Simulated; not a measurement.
# ZrSiRu: structure and electronic properties

The task, for ZrSiRu: relax cell and atoms and see whether it has a gap, which orbitals make up the states near it and how charge is shared.

Program: an electronic-structure code. Level of theory: DFT r2SCAN, scalar-relativistic, plane waves, PAW. These are calculated values, not measurements.

### 1 Starting point

Symmetry: P-62m, No. 189, hexagonal system. Conventional cell: a = 6.684 Å, b = 6.684 Å, c = 3.672 Å, α = 90.00°, β = 90.00°, γ = 120.00°. Zr (site symmetry m2m) is surrounded by 5 Si at 2.72 to 2.81 Å and 6 Ru at 2.88 to 3.06 Å. Si (site symmetry -62m) has 6 Ru at 2.47 Å and 3 Zr at 2.81 Å as nearest neighbours. Si (site symmetry -6) has 3 Ru at 2.56 Å and 6 Zr at 2.72 Å as nearest neighbours. Ru (site symmetry m2m) has 4 Si at 2.47 to 2.56 Å as nearest neighbours.

Coordinates:

```
CELL_PARAMETERS angstrom
6.68380 0.00000 0.00000
-3.34190 5.78834 0.00000
0.00000 0.00000 3.67170
ATOMIC_POSITIONS crystal
Zr 0.58000 0.00000 0.50000
Zr 0.42000 0.42000 0.50000
Zr 0.00000 0.58000 0.50000
Si 0.00000 0.00000 0.50000
Si 0.33333 0.66667 0.00000
Si 0.66667 0.33333 0.00000
Ru 0.24800 0.00000 0.00000
Ru 0.75200 0.75200 0.00000
Ru 0.00000 0.24800 0.00000
```

The structure comes from the Crystallography Open Database.

### 2 Quick check of gap, pressure and forces

Input file input.yaml:

```yaml
crystal:
  lattice:
    - [6.6838, 0.0, 0.0]
    - [-3.3419, 5.7883405938, 0.0]
    - [0.0, 0.0, 3.6717]
  atoms:
    - { symbol: Zr, position: [0.58, 0.0, 0.5] }
    - { symbol: Zr, position: [0.42, 0.42, 0.5] }
    - { symbol: Zr, position: [0.0, 0.58, 0.5] }
    - { symbol: Si, position: [0.0, 0.0, 0.5] }
    - { symbol: Si, position: [0.3333333333, 0.6666666667, 0.0] }
    - { symbol: Si, position: [0.6666666667, 0.3333333333, 0.0] }
    - { symbol: Ru, position: [0.248, 0.0, 0.0] }
    - { symbol: Ru, position: [0.752, 0.752, 0.0] }
    - { symbol: Ru, position: [0.0, 0.248, 0.0] }
basis:
  ecutwfc: 500
kpoints:
  mp_grid: { grid: [3, 3, 6] }
hamiltonian:
  xc: r2scan
scf:
  occupations: { method: gaussian, width: 0.1 }
output:
  forces: true
  stress: true
  eigenvalues: true
```

On the command line:

```bash
dft run input.yaml --threads 2 --pin off --max-ram 5120MiB --backend cpu --events-out ev --progress --plain --runs-dir out
```

Standard output, cut to the lines that bear on the results:

```text
Warning: RAYON_NUM_THREADS=2 ignored (pool sized by the plan → 2); use --threads N
[...]
Pseudopotentials: kind: paw
Pseudopotential: Zr, paw, valence charge 12, recommended cutoff 500 eV (meta_gga), Zr.paw
Pseudopotential: Si, paw, valence charge 4, recommended cutoff 500 eV (meta_gga), Si.paw
Pseudopotential: Ru, paw, valence charge 16, recommended cutoff 500 eV (meta_gga), Ru.paw
Functional definition: r2SCAN
[...]
Crystal: 9 atoms, lattice volume = 142.051 Å³
Basis set: ecut = 500 eV, 3589 PW (Γ), exchange–correlation on 200×200×108 points (64 copies of the dense FFT grid, shifted against one another)
Bands: 58, of which v1, the nominal top of the filled ones, is band 48 counted from 1 (47 counted from 0)
[...]
Entropy (-TS):   -0.020655 eV (-2.295 meV/atom)
Fermi energy:    16.941398 eV
[...]
--- Forces (eV/Å), atoms counted from 1 ---
  atom   1  Zr     0.34248626    -0.00000000    -0.00000000
  atom   2  Zr    -0.17124313    -0.29660180     0.00000000
  atom   3  Zr    -0.17124313     0.29660180     0.00000000
  atom   4  Si    -0.00000000    -0.00000000    -0.00000000
  atom   5  Si    -0.00000000     0.00000000     0.00000000
  atom   6  Si     0.00000000    -0.00000000    -0.00000000
  atom   7  Ru    -0.64270797     0.00000000     0.00000000
  atom   8  Ru     0.32135398     0.55660143    -0.00000000
[...]
--- Stress (GPa, compression-positive) ---
        0.194374      -0.000000      -0.000000
       -0.000000       0.194374       0.000000
       -0.000000       0.000000       2.360446
  P = ⅓ Tr σ = 0.9164 GPa (9.164 kbar)
--- Band table (eV; the first three rows and the last of 12) ---
[...]
```


Read-out: pressure 0.9 GPa, largest force 0.64 eV/Å, gap on this mesh none (metal). Stress or forces are large, so a loose relaxation on a coarse mesh comes first.

(Continued in part 2 of 4.)

Timing: 6 timed runs behind this (inputs of 9 atoms) took 7.3 s to 5.7 min of wall time each (median 1.9 min), on 2 threads of Intel Xeon Platinum 8488C (Sapphire Rapids). For example: r2SCAN single point (2 runs), 7.3 s to 2.3 min each; r2SCAN cell relaxation (2 runs), 77 s to 1.7 min each. This isn't a like-for-like benchmark. The hosts were shared with other jobs. The program was a development build.
